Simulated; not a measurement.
# NbP2: structure and electronic properties, part 2 of 3

The task, for NbP2: relax cell and atoms, see whether it has a gap, which orbitals make up the states near it and how charge is shared and compare with the cell as listed.

DFT PBE, scalar-relativistic, plane waves, PAW. Earlier steps stand in the parts before.

**3. Relaxing cell and atoms**

input.yaml reads:

```yaml
crystal:
  lattice:
    - [4.4440017392, -1.6518649596, 0.0]
    - [4.4440017392, 1.6518649596, 0.0]
    - [-3.6822424675, 0.0, 6.6228937678]
  atoms:
    - { symbol: Nb, position: [0.84014981, 0.84014981, 0.79883344] }
    - { symbol: Nb, position: [0.15985019, 0.15985019, 0.20116656] }
    - { symbol: P, position: [0.59729157, 0.59729157, 0.90151873] }
    - { symbol: P, position: [0.40270843, 0.40270843, 0.09848127] }
    - { symbol: P, position: [0.13267672, 0.13267672, 0.52639047] }
    - { symbol: P, position: [0.86732328, 0.86732328, 0.47360953] }
basis:
  ecutwfc: 420
kpoints:
  mp_grid: { grid: [12, 12, 6] }
hamiltonian:
  xc: pbe
scf:
  occupations: { method: gaussian, width: 0.1 }
output:
  forces: true
  stress: true
  eigenvalues: true
relax:
  adjacent_minimum: "off"
  f_tol: 0.005
  max_steps: 80
  cell: { stress_tol: 0.05 }
```

Command:

```
> dft run input.yaml --threads 1 --pin off --max-ram 2560MiB --backend cpu --events-out ev --progress --plain --runs-dir out
```

The log of the run:

```text
Warning: RAYON_NUM_THREADS=1 ignored (pool sized by the plan → 1); use --threads N
Engine: dft, x86_64-unknown-linux-gnu
Pseudopotentials: kind: paw
Pseudopotential: Nb, paw, valence charge 13, recommended cutoff 420 eV (normal), Nb.paw
Pseudopotential: P, paw, valence charge 5, recommended cutoff 420 eV (normal), P.paw
Functional definition: PBE
  parameter kappa = 0.804
  parameter beta = 0.06672455060314922
  exchange = pbe_x(kappa = kappa, mu = beta*pi^2/3)
  correlation = pbe_c(beta = beta)
Crystal: 6 atoms, lattice volume = 97.236 Å³
Basis set: ecut = 420 eV, 1899 PW (Γ), exchange–correlation on 64×64×108 points (8 copies of the dense FFT grid, shifted against one another)
Bands: 29, of which v1, the nominal top of the filled ones, is band 23 counted from 1 (22 counted from 0)
Symmetry: 4 space group operations
Space group: C2/m (ITA 12), of the structure as read, at distance tolerance 4.6e-5 Å
k-points: 242 of 864
Non-local potential: Nb, projectors of the file, l = 0: 3, l = 1: 2, l = 2: 2, l = 3: 1
Non-local potential: P, projectors of the file, l = 0: 2, l = 1: 2, l = 2: 2
PAW form: soft (Blöchl's): semilocal exchange-correlation on the pseudo side does not see the compensation charge
PAW one-centre angular grid: Nb, 590 points (default); XC on 64 Gauss nodes
PAW one-centre angular grid: P, 110 points (default); XC on 64 Gauss nodes
Initial density: superposition of atomic densities (neutral atoms: chi_scale 0, normalization atom), corrected by the library's trained network
Initial wavefunctions: pseudopotential atomic-orbital guess
Functional: x = pbe(κ = 0.804, μ = 0.2195149727645171), c = pbe(β = 0.06672455060314922)
SCF iter   1: F=—  HF=-12131.629908 eV  |F-HF|=—  |Δ(HF+E_count)|=         —  Δρ=5.58e-3  dr2=2.34e-2  ethr=1.77e-3  ⟨swp⟩=6.0  Hψ=34421  notcnv=0
preconditioner: auto → Kerker (q_TF=auto, 2.408 Å⁻¹)  [metal: Δε(μ)=0.021 eV  Ē_g=7.121 eV  σ=0.100 eV  W_gap=0.11  n_scr=20 (ndim 8)  ℏωp=20.6 eV  f_vac=0.000  D(μ)=0.28/eV (n_scr^D=0)]
SCF iter   2: F=—  HF=-12131.633119 eV  |F-HF|=—  |Δ(HF+E_count)|=   3.21e-3  Δρ=3.22e-3  dr2=8.96e-3  ethr=5.08e-5  ⟨swp⟩=1.0  Hψ=8955  notcnv=0
SCF iter   3: F=—  HF=-12131.634495 eV  |F-HF|=—  |Δ(HF+E_count)|=   1.38e-3  Δρ=3.03e-4  dr2=2.29e-4  ethr=1.95e-5  ⟨swp⟩=2.1  Hψ=8934  notcnv=0
SCF iter   4: F=—  HF=-12131.634475 eV  |F-HF|=—  |Δ(HF+E_count)|=   2.03e-5  Δρ=1.13e-4  dr2=2.39e-5  ethr=4.98e-7  ⟨swp⟩=2.3  Hψ=9359  notcnv=0
SCF iter   5: F=—  HF=-12131.634471 eV  |F-HF|=—  |Δ(HF+E_count)|=   3.91e-6  Δρ=2.55e-5  dr2=7.49e-7  ethr=5.20e-8  ⟨swp⟩=2.0  Hψ=8996  notcnv=0
SCF iter   6: F=-12131.634471 eV  HF=-12131.634471 eV  |F-HF|=1.37e-8  |Δ(HF+E_count)|=   8.47e-8  Δρ=6.57e-6  dr2=6.92e-8  ethr=2.17e-10  ⟨swp⟩=9.2  Hψ=32647  notcnv=0
SCF 1 converged in 6 iterations: F = -12131.634471 eV  dr2 = 6.92e-8
relax step   1: F+E_penalty+E_count = -12131.63447092 eV  Δ(F+E_penalty+E_count) = +0.000e0 eV  max|allowed force component| = 2.253e-1 eV/Å  Δτ_max = 0.0000 Å  P = -0.723 GPa  Ω = 97.236 Å³  (6 SCF iters, dr2 threshold 1.00e-7 eV, accepted)
Crystal: 6 atoms, lattice volume = 95.782 Å³
Basis set: ecut = 420 eV, 1881 PW (Γ), exchange–correlation on 64×64×108 points (8 copies of the dense FFT grid, shifted against one another)
Initial density: handed on by an earlier stage of this run
Initial wavefunctions: those handed on with the density
iter 1 solved again at ethr=3.27e-5 eV; its pass at ethr=3.10e-3 eV (dr2=1.50e-2 eV) is discarded
SCF iter   1: F=—  HF=-12131.634371 eV  |F-HF|=—  |Δ(HF+E_count)|=         —  Δρ=2.37e-3  dr2=1.59e-2  ethr=3.27e-5  ⟨swp⟩=1.0  Hψ=38099  notcnv=0
preconditioner: auto → Kerker (q_TF=auto, 2.414 Å⁻¹)  [metal: Δε(μ)=0.020 eV  Ē_g=7.177 eV  σ=0.100 eV  W_gap=0.11  n_scr=20 (ndim 8)  ℏωp=20.8 eV  f_vac=0.000  D(μ)=0.38/eV (n_scr^D=0)]
SCF iter   2: F=—  HF=-12131.632546 eV  |F-HF|=—  |Δ(HF+E_count)|=   1.82e-3  Δρ=1.32e-3  dr2=5.60e-3  ethr=3.27e-5  ⟨swp⟩=1.0  Hψ=7019  notcnv=0
SCF iter   3: F=—  HF=-12131.631482 eV  |F-HF|=—  |Δ(HF+E_count)|=   1.06e-3  Δρ=2.35e-4  dr2=2.04e-4  ethr=1.22e-5  ⟨swp⟩=2.2  Hψ=9134  notcnv=0
SCF iter   4: F=—  HF=-12131.631444 eV  |F-HF|=—  |Δ(HF+E_count)|=   3.86e-5  Δρ=8.32e-5  dr2=9.99e-6  ethr=4.44e-7  ⟨swp⟩=2.1  Hψ=9153  notcnv=0
iter 5 did not close the SCF: its close was put off for the readings that it lacked (scf_convergence_deferred on its scf_iter line)
SCF iter   5: F=-12131.631444 eV  HF=-12131.631444 eV  |F-HF|=2.00e-8  |Δ(HF+E_count)|=   6.41e-8  Δρ=1.50e-5  dr2=3.00e-7  ethr=2.17e-8  ⟨swp⟩=2.1  Hψ=9678  notcnv=0
SCF iter   6: F=-12131.631444 eV  HF=-12131.631444 eV  |F-HF|=5.81e-9  |Δ(HF+E_count)|=   4.72e-8  Δρ=3.81e-6  dr2=2.36e-8  ethr=6.53e-10  ⟨swp⟩=2.9  Hψ=26800  notcnv=0
SCF 2 converged in 6 iterations: F = -12131.631444 eV  dr2 = 2.36e-8
relax step   2: F+E_penalty+E_count = -12131.63144379 eV  Δ(F+E_penalty+E_count) = +3.027e-3 eV  max|allowed force component| = 1.739e-1 eV/Å  Δτ_max = 0.0204 Å  P = +1.050 GPa  Ω = 95.782 Å³  energy of the carried Pulay correction = +2.430e-4 eV  (6 SCF iters, dr2 threshold 6.00e-7 eV, rejected (line search))
Crystal: 6 atoms, lattice volume = 96.579 Å³
Basis set: ecut = 420 eV, 1889 PW (Γ), exchange–correlation on 64×64×108 points (8 copies of the dense FFT grid, shifted against one another)
iter 1 solved again at ethr=7.95e-6 eV; its pass at ethr=3.10e-3 eV (dr2=3.66e-3 eV) is discarded
SCF iter   1: F=—  HF=-12131.641187 eV  |F-HF|=—  |Δ(HF+E_count)|=         —  Δρ=1.22e-3  dr2=3.61e-3  ethr=7.95e-6  ⟨swp⟩=1.7  Hψ=37922  notcnv=0
preconditioner: auto → Kerker (q_TF=auto, 2.411 Å⁻¹)  [metal: Δε(μ)=0.010 eV  Ē_g=7.157 eV  σ=0.100 eV  W_gap=0.06  n_scr=20 (ndim 8)  ℏωp=20.7 eV  f_vac=0.000  D(μ)=0.32/eV (n_scr^D=0)]
SCF iter   2: F=—  HF=-12131.640750 eV  |F-HF|=—  |Δ(HF+E_count)|=   4.37e-4  Δρ=6.94e-4  dr2=1.31e-3  ethr=7.84e-6  ⟨swp⟩=1.0  Hψ=7018  notcnv=0
SCF iter   3: F=—  HF=-12131.640491 eV  |F-HF|=—  |Δ(HF+E_count)|=   2.59e-4  Δρ=1.19e-4  dr2=4.73e-5  ethr=2.84e-6  ⟨swp⟩=2.2  Hψ=9260  notcnv=0
SCF iter   4: F=—  HF=-12131.640480 eV  |F-HF|=—  |Δ(HF+E_count)|=   1.12e-5  Δρ=4.15e-5  dr2=2.38e-6  ethr=1.03e-7  ⟨swp⟩=2.1  Hψ=9126  notcnv=0
SCF iter   5: F=—  HF=-12131.640480 eV  |F-HF|=—  |Δ(HF+E_count)|=   7.03e-7  Δρ=7.65e-6  dr2=7.96e-8  ethr=5.17e-9  ⟨swp⟩=2.0  Hψ=9912  notcnv=0
SCF iter   6: F=—  HF=-12131.640480 eV  |F-HF|=—  |Δ(HF+E_count)|=   1.24e-8  Δρ=1.99e-6  dr2=6.39e-9  ethr=1.73e-10  ⟨swp⟩=2.0  Hψ=10540  notcnv=0
SCF iter   7: F=—  HF=-12131.640480 eV  |F-HF|=—  |Δ(HF+E_count)|=  5.20e-10  Δρ=4.56e-7  dr2=3.13e-10  ethr=1.39e-11  ⟨swp⟩=2.0  Hψ=10630  notcnv=0
SCF iter   8: F=-12131.640480 eV  HF=-12131.640480 eV  |F-HF|=1.82e-12  |Δ(HF+E_count)|=  4.18e-11  Δρ=1.15e-7  dr2=1.72e-11  ethr=1.00e-12  ⟨swp⟩=4.2  Hψ=23313  notcnv=0
SCF 3 converged in 8 iterations: F = -12131.640480 eV  dr2 = 1.72e-11
relax step   3: F+E_penalty+E_count = -12131.64048034 eV  Δ(F+E_penalty+E_count) = -6.009e-3 eV  max|allowed force component| = 1.247e-1 eV/Å  Δτ_max = 0.0097 Å  P = +0.085 GPa  Ω = 96.579 Å³  energy of the carried Pulay correction = +1.094e-4 eV  (8 SCF iters, accepted)
Crystal: 6 atoms, lattice volume = 96.522 Å³
Basis set: ecut = 420 eV, 1891 PW (Γ), exchange–correlation on 64×64×108 points (8 copies of the dense FFT grid, shifted against one another)
iter 1 solved again at ethr=1.96e-6 eV; its pass at ethr=3.10e-3 eV (dr2=9.03e-4 eV) is discarded
SCF iter   1: F=—  HF=-12131.641123 eV  |F-HF|=—  |Δ(HF+E_count)|=         —  Δρ=8.44e-4  dr2=9.46e-4  ethr=1.96e-6  ⟨swp⟩=2.1  Hψ=36229  notcnv=0
preconditioner: auto → Kerker (q_TF=auto, 2.411 Å⁻¹)  [metal: Δε(μ)=0.025 eV  Ē_g=7.157 eV  σ=0.100 eV  W_gap=0.14  n_scr=20 (ndim 8)  ℏωp=20.7 eV  f_vac=0.000  D(μ)=0.32/eV (n_scr^D=0)]
SCF iter   2: F=—  HF=-12131.641001 eV  |F-HF|=—  |Δ(HF+E_count)|=   1.22e-4  Δρ=4.73e-4  dr2=2.96e-4  ethr=1.96e-6  ⟨swp⟩=1.0  Hψ=7019  notcnv=0
SCF iter   3: F=—  HF=-12131.640934 eV  |F-HF|=—  |Δ(HF+E_count)|=   6.63e-5  Δρ=7.29e-5  dr2=1.30e-5  ethr=6.43e-7  ⟨swp⟩=2.6  Hψ=9861  notcnv=0
SCF iter   4: F=—  HF=-12131.640932 eV  |F-HF|=—  |Δ(HF+E_count)|=   2.19e-6  Δρ=2.06e-5  dr2=6.00e-7  ethr=2.84e-8  ⟨swp⟩=2.2  Hψ=9062  notcnv=0
iter 5 did not close the SCF: its close was put off for the readings that it lacked (scf_convergence_deferred on its scf_iter line)
SCF iter   5: F=-12131.640932 eV  HF=-12131.640932 eV  |F-HF|=1.51e-8  |Δ(HF+E_count)|=   1.92e-8  Δρ=4.03e-6  dr2=3.12e-8  ethr=1.30e-9  ⟨swp⟩=2.3  Hψ=9877  notcnv=0
SCF iter   6: F=-12131.640932 eV  HF=-12131.640932 eV  |F-HF|=2.46e-9  |Δ(HF+E_count)|=   2.63e-9  Δρ=1.18e-6  dr2=3.76e-9  ethr=6.78e-11  ⟨swp⟩=1.8  Hψ=20237  notcnv=0
SCF 4 converged in 6 iterations: F = -12131.640932 eV  dr2 = 3.76e-9
relax step   4: F+E_penalty+E_count = -12131.64093223 eV  Δ(F+E_penalty+E_count) = -4.519e-4 eV  max|allowed force component| = 3.437e-2 eV/Å  Δτ_max = 0.0101 Å  P = +0.186 GPa  Ω = 96.522 Å³  energy of the carried Pulay correction = +1.189e-4 eV  (6 SCF iters, dr2 threshold 6.00e-7 eV, accepted)
Crystal: 6 atoms, lattice volume = 96.667 Å³
Basis set: ecut = 420 eV, 1895 PW (Γ), exchange–correlation on 64×64×108 points (8 copies of the dense FFT grid, shifted against one another)
iter 1 solved again at ethr=2.03e-7 eV; its pass at ethr=3.10e-3 eV (dr2=9.32e-5 eV) is discarded
SCF iter   1: F=—  HF=-12131.641396 eV  |F-HF|=—  |Δ(HF+E_count)|=         —  Δρ=3.74e-4  dr2=1.12e-4  ethr=2.03e-7  ⟨swp⟩=2.8  Hψ=37009  notcnv=0
preconditioner: auto → Kerker (q_TF=auto, 2.411 Å⁻¹)  [metal: Δε(μ)=0.022 eV  Ē_g=7.151 eV  σ=0.100 eV  W_gap=0.12  n_scr=20 (ndim 8)  ℏωp=20.7 eV  f_vac=0.000  D(μ)=0.32/eV (n_scr^D=0)]
SCF iter   2: F=—  HF=-12131.641373 eV  |F-HF|=—  |Δ(HF+E_count)|=   2.28e-5  Δρ=2.15e-4  dr2=3.78e-5  ethr=2.03e-7  ⟨swp⟩=1.0  Hψ=7018  notcnv=0
iter 3 did not close the SCF: its close was put off for the readings that it lacked (scf_convergence_deferred on its scf_iter line)
SCF iter   3: F=-12131.641364 eV  HF=-12131.641364 eV  |F-HF|=8.26e-8  |Δ(HF+E_count)|=   9.37e-6  Δρ=2.35e-5  dr2=5.43e-7  ethr=8.21e-8  ⟨swp⟩=2.7  Hψ=11558  notcnv=0
iter 4 did not close the SCF: its close was put off for the readings that it lacked (scf_convergence_deferred on its scf_iter line)
SCF iter   4: F=-12131.641364 eV  HF=-12131.641364 eV  |F-HF|=1.78e-9  |Δ(HF+E_count)|=   9.15e-9  Δρ=5.72e-6  dr2=2.33e-8  ethr=1.18e-9  ⟨swp⟩=2.6  Hψ=11985  notcnv=0
iter 5 did not close the SCF: its close was put off for the readings that it lacked (scf_convergence_deferred on its scf_iter line)
SCF iter   5: F=-12131.641364 eV  HF=-12131.641364 eV  |F-HF|=1.56e-10  |Δ(HF+E_count)|=   5.26e-9  Δρ=8.80e-7  dr2=8.83e-10  ethr=5.07e-11  ⟨swp⟩=2.0  Hψ=10223  notcnv=0
SCF iter   6: F=-12131.641364 eV  HF=-12131.641364 eV  |F-HF|=1.82e-12  |Δ(HF+E_count)|=  3.67e-10  Δρ=2.67e-7  dr2=8.15e-11  ethr=1.92e-12  ⟨swp⟩=1.1  Hψ=17949  notcnv=0
SCF 5 converged in 6 iterations: F = -12131.641364 eV  dr2 = 8.15e-11
relax step   5: F+E_penalty+E_count = -12131.64136408 eV  Δ(F+E_penalty+E_count) = -4.319e-4 eV  max|allowed force component| = 1.387e-2 eV/Å  Δτ_max = 0.0030 Å  P = -0.067 GPa  Ω = 96.667 Å³  energy of the carried Pulay correction = +9.466e-5 eV  (6 SCF iters, dr2 threshold 6.00e-7 eV, accepted)
Crystal: 6 atoms, lattice volume = 96.629 Å³
iter 1 solved again at ethr=2.45e-8 eV; its pass at ethr=3.10e-3 eV (dr2=1.13e-5 eV) is discarded
SCF iter   1: F=—  HF=-12131.641398 eV  |F-HF|=—  |Δ(HF+E_count)|=         —  Δρ=6.72e-5  dr2=1.11e-5  ethr=2.45e-8  ⟨swp⟩=2.0  Hψ=35806  notcnv=0
preconditioner: auto → Kerker (q_TF=auto, 2.411 Å⁻¹)  [metal: Δε(μ)=0.021 eV  Ē_g=7.153 eV  σ=0.100 eV  W_gap=0.12  n_scr=20 (ndim 8)  ℏωp=20.7 eV  f_vac=0.000  D(μ)=0.32/eV (n_scr^D=0)]
SCF iter   2: F=—  HF=-12131.641393 eV  |F-HF|=—  |Δ(HF+E_count)|=   4.63e-6  Δρ=3.83e-5  dr2=3.91e-6  ethr=2.41e-8  ⟨swp⟩=1.0  Hψ=7018  notcnv=0
SCF iter   3: F=—  HF=-12131.641393 eV  |F-HF|=—  |Δ(HF+E_count)|=   7.15e-7  Δρ=6.04e-6  dr2=1.68e-7  ethr=8.51e-9  ⟨swp⟩=2.4  Hψ=9351  notcnv=0
iter 4 did not close the SCF: its close was put off for the readings that it lacked (scf_convergence_deferred on its scf_iter line)
SCF iter   4: F=-12131.641393 eV  HF=-12131.641393 eV  |F-HF|=9.91e-10  |Δ(HF+E_count)|=   3.24e-8  Δρ=2.43e-6  dr2=4.25e-9  ethr=3.65e-10  ⟨swp⟩=2.0  Hψ=8807  notcnv=0
iter 5 did not close the SCF: its close was put off for the readings that it lacked (scf_convergence_deferred on its scf_iter line)
SCF iter   5: F=-12131.641393 eV  HF=-12131.641393 eV  |F-HF|=1.00e-10  |Δ(HF+E_count)|=  4.04e-10  Δρ=3.58e-7  dr2=2.24e-10  ethr=9.23e-12  ⟨swp⟩=2.0  Hψ=9873  notcnv=0
SCF iter   6: F=-12131.641393 eV  HF=-12131.641393 eV  |F-HF|=7.28e-12  |Δ(HF+E_count)|=  1.46e-11  Δρ=9.73e-8  dr2=1.87e-11  ethr=1.00e-12  ⟨swp⟩=1.1  Hψ=18746  notcnv=0
SCF 6 converged in 6 iterations: F = -12131.641393 eV  dr2 = 1.87e-11
relax step   6: F+E_penalty+E_count = -12131.64139261 eV  Δ(F+E_penalty+E_count) = -2.853e-5 eV  max|allowed force component| = 3.806e-3 eV/Å  Δτ_max = 0.0004 Å  P = -0.003 GPa  Ω = 96.629 Å³  energy of the carried Pulay correction = +1.009e-4 eV  (6 SCF iters, dr2 threshold 2.92e-8 eV, accepted)
Initial wavefunctions: pseudopotential atomic-orbital guess (no wavefunctions were taken with the density)
iter 1 solved again at ethr=4.09e-8 eV; its pass at ethr=3.10e-3 eV (dr2=1.88e-5 eV) is discarded
SCF iter   1: F=—  HF=-12131.641300 eV  |F-HF|=—  |Δ(HF+E_count)|=         —  Δρ=1.08e-5  dr2=1.16e-8  ethr=4.09e-8  ⟨swp⟩=3.2  Hψ=53657  notcnv=0
preconditioner: auto → Kerker (q_TF=auto, 2.411 Å⁻¹)  [metal: Δε(μ)=0.020 eV  Ē_g=7.153 eV  σ=0.100 eV  W_gap=0.11  n_scr=20 (ndim 8)  ℏωp=20.7 eV  f_vac=0.000  D(μ)=0.32/eV (n_scr^D=0)]
SCF iter   2: F=—  HF=-12131.641296 eV  |F-HF|=—  |Δ(HF+E_count)|=   3.20e-6  Δρ=5.63e-6  dr2=2.98e-9  ethr=2.52e-11  ⟨swp⟩=2.3  Hψ=12573  notcnv=0
iter 3 did not close the SCF: its close was put off for the readings that it lacked (scf_convergence_deferred on its scf_iter line)
SCF iter   3: F=-12131.641296 eV  HF=-12131.641296 eV  |F-HF|=3.64e-11  |Δ(HF+E_count)|=   3.55e-8  Δρ=3.14e-7  dr2=2.53e-11  ethr=6.47e-12  ⟨swp⟩=2.1  Hψ=12544  notcnv=0
iter 4 did not close the SCF: its close was put off for the readings that it lacked (scf_convergence_deferred on its scf_iter line)
SCF iter   4: F=-12131.641296 eV  HF=-12131.641296 eV  |F-HF|=3.64e-12  |Δ(HF+E_count)|=  4.37e-11  Δρ=7.63e-8  dr2=3.29e-12  ethr=1.00e-12  ⟨swp⟩=1.0  Hψ=7018  notcnv=0
iter 5 did not close the SCF: its close was put off for the readings that it lacked (scf_convergence_deferred on its scf_iter line)
SCF iter   5: F=-12131.641296 eV  HF=-12131.641296 eV  |F-HF|=0.00e0  |Δ(HF+E_count)|=  3.64e-12  Δρ=1.11e-8  dr2=2.53e-13  ethr=1.00e-12  ⟨swp⟩=1.0  Hψ=7018  notcnv=0
iter 6 did not close the SCF: its close was put off for the readings that it lacked (scf_convergence_deferred on its scf_iter line)
SCF iter   6: F=-12131.641296 eV  HF=-12131.641296 eV  |F-HF|=3.64e-12  |Δ(HF+E_count)|=  5.46e-12  Δρ=3.39e-9  dr2=3.67e-14  ethr=1.00e-12  ⟨swp⟩=1.0  Hψ=7018  notcnv=0
SCF iter   7: F=-12131.641296 eV  HF=-12131.641296 eV  |F-HF|=0.00e0  |Δ(HF+E_count)|=  3.64e-12  Δρ=1.05e-9  dr2=9.63e-16  ethr=1.00e-12  ⟨swp⟩=1.0  Hψ=15005  notcnv=0
SCF 7 converged in 7 iterations: F = -12131.641296 eV  dr2 = 9.63e-16
relax step   7: F+E_penalty+E_count = -12131.64129649 eV  Δ(F+E_penalty+E_count) = +9.612e-5 eV  max|allowed force component| = 3.798e-3 eV/Å  Δτ_max = 0.0000 Å  P = -0.005 GPa  Ω = 96.629 Å³  stress off target by 1.22e-2 GPa  SCF on the basis re-selected at this cell (its energy is not comparable with the rows above)  (7 SCF iters)
basis re-selected at this cell: Δ(F+E_penalty+E_count) = +9.612e-5 eV, ΔP = -0.001 GPa vs the last step (what re-selecting the basis moved, of the pressure what is left beyond the Pulay correction that the steps carried, after the strain that the cell walked since its last selection, with what the two solves' SCF thresholds leave and, on support functions, any second-order correction that the steps lacked; it is no measure of the basis error at this ecutwfc). This SCF's stress stands 1.22e-2 GPa from its target on what of the cell is left free (relax.cell.stress_tol is 5.00e-2 GPa) and its largest allowed force component is 3.80e-3 eV/Å (relax.f_tol is 5.00e-3 eV/Å): within both
SCF converged after 7 iterations
Free energy (F): -12131.641296 eV
Harris-Foulkes:  -12131.641296 eV  (|F-HF|=0.00e0)
Internal energy: -12131.639688 eV  (E = F + TS)
E sigma→0 (E₀):  -12131.640492 eV
Entropy (-TS):   -0.001609 eV (-0.268 meV/atom)
Fermi energy:    12.850447 eV
--- Per-component energies (eV) ---
  E_band       = -146.269894
  E_kinetic    = 1074.703868
  E_local      = -2139.185711  (includes V_loc(G=0)·N_el)
  E_nonlocal   = 371.007952
  E_hartree    = 732.649428
  E_xc         = -600.822046
  E_vxc        = -674.267742  (∫ρ·V_xc dr)
  E_paw        = -8423.179721  (= ΣΔE_a)
  E_vpaw       = -243.827143  (= ΣTr[D̂ρ^β])
  E_aug_tail   = 0.000027  (compensation charges beyond the density's cutoff)
  E_ewald      = -3146.813484
  E_smearing   = -0.001609  (= −TS)
  E_closure    = 0.000000  (closes the sum)
  Σ components = -12131.641296   (vs F -12131.641296, Δ=0.00e0)
--- Forces (eV/Å), atoms counted from 1 ---
  atom   1  Nb    -0.00141509    -0.00000000    -0.00379761
  atom   2  Nb     0.00141509     0.00000000     0.00379761
  atom   3  P      0.00199418    -0.00000000     0.00100014
  atom   4  P     -0.00199418     0.00000000    -0.00100014
  atom   5  P      0.00188558    -0.00000000     0.00162410
  atom   6  P     -0.00188558     0.00000000    -0.00162410
  max |Σ_I F_I| component: 2.17e-19 eV/Å
--- Stress (GPa, compression-positive) ---
        0.005532      -0.000000       0.002660
       -0.000000      -0.007309      -0.000000
        0.002660      -0.000000      -0.011795
  P = ⅓ Tr σ = -0.0045 GPa (-0.045 kbar)
--- Band table (eV; the first three rows and the last of 242) ---
  k-point 0: bands = ["-41.9546", "-41.9197", "-18.2608", "-18.0941", "-18.0549", "-17.9553", "-17.9188", "-17.8834", "-0.7063", "1.2815", "3.3349", "5.2494", "6.6349", "7.7666", "7.8196", "10.2983", "10.6838", "10.7886", "10.8668", "10.9586", "11.7075", "11.9641", "12.5647", "13.5531", "14.1570", "14.4535", "15.5534", "16.4487", "16.6731"]
  k-point 1: bands = ["-41.9545", "-41.9198", "-18.2564", "-18.0962", "-18.0545", "-17.9558", "-17.9183", "-17.8862", "-0.6251", "1.0794", "3.4503", "5.2490", "6.6896", "7.7825", "7.9658", "10.1919", "10.3560", "10.6155", "11.0384", "11.0554", "11.8730", "11.9137", "12.3718", "13.8373", "14.1112", "14.3443", "15.5926", "16.5118", "16.5485"]
  k-point 2: bands = ["-41.9542", "-41.9201", "-18.2470", "-18.1012", "-18.0538", "-17.9567", "-17.9174", "-17.8920", "-0.4042", "0.6598", "3.6277", "5.2439", "6.9072", "7.7351", "8.3040", "9.5575", "10.4345", "10.5777", "10.9669", "11.0278", "11.7676", "12.1228", "12.3003", "13.3801", "14.5097", "14.8112", "15.6110", "16.1697", "16.2055"]
  k-point 241: bands = ["-41.9540", "-41.9199", "-18.2584", "-18.1221", "-18.0531", "-17.9575", "-17.9181", "-17.8859", "0.8805", "1.3028", "2.1615", "2.8336", "7.2724", "7.2728", "10.4127", "10.7087", "10.9020", "10.9170", "11.0051", "11.7038", "12.0059", "12.1530", "12.9226", "13.3776", "14.2022", "14.3708", "14.9499", "15.9229", "15.9730"]
--- Relaxed structure (6 steps of the walk, 5 accepted, 1 SCFs on fresh bases) ---
  F+E_penalty+E_count = -12131.64129649 eV   max|allowed force component| = 3.798e-3 eV/Å   (the final SCF, on the basis selected at the relaxed cell)
  cell:  # Å, volume = 96.6291 Å³
    - [4.445418752559179, -1.6416799459239917, 0.006251899457058333]
    - [4.445418752559179, 1.6416799459239917, 0.006251899457058333]
    - [-3.6740993835620097, 0.0, 6.615121980898201]
  atoms:
    - { symbol: Nb, position: [0.8404092304634564, 0.8404092304634564, 0.799635243365318] }
    - { symbol: Nb, position: [0.15959076953654355, 0.15959076953654355, 0.20036475663468206] }
    - { symbol: P, position: [0.5968822518450244, 0.5968822518450244, 0.8997961650304597] }
    - { symbol: P, position: [0.4031177481549754, 0.4031177481549754, 0.1002038349695404] }
    - { symbol: P, position: [0.13390835080253366, 0.13390835080253366, 0.5259732095460251] }
    - { symbol: P, position: [0.8660916491974664, 0.8660916491974664, 0.474026790453975] }
```

Wall time 6 min (1 thread of Intel Xeon at 2.70GHz, shared host); peak memory 0.79 GiB.

Relaxation path:

```
step  energy from step 1 (eV/cell)  largest force component (eV/Å)  pressure (GPa)  volume (Å³)
   1                        0.0000                          0.2253           -0.72        97.24
   2                        0.0030                          0.1739            1.05        95.78
   3                       -0.0060                          0.1247            0.08        96.58
   4                       -0.0065                          0.0344            0.19        96.52
   5                       -0.0069                          0.0139           -0.07        96.67
   6                       -0.0069                          0.0038            0.00        96.63
   7                       -0.0068                          0.0038            0.00        96.63
```

Step 1 is the start. Step 7 repeats the geometry before it on a plane-wave basis chosen anew for that cell, so its energy need not be comparable with the rows above. Step 2 was tried and not accepted.

Lengths and angles in the start's conventional setting:

|  | before | after | change |
| --- | --- | --- | --- |
| a (Å) | 8.888 | 8.891 | 0.0 % |
| b (Å) | 3.304 | 3.283 | -0.6 % |
| c (Å) | 7.578 | 7.567 | -0.1 % |
| β (°) | 119.07 | 118.97 | -0.1 % |
| volume (Å³/atom) | 16.21 | 16.10 | -0.6 % |
| shortest distance (Å) | 2.192 | 2.218 | +1.2 % |
| space group (0.01 Å) | C2/m | C2/m | same |

Forces and stress were held to the start's 4 operations: a distortion of lower symmetry was not tested.

[end of part 2 of 3]
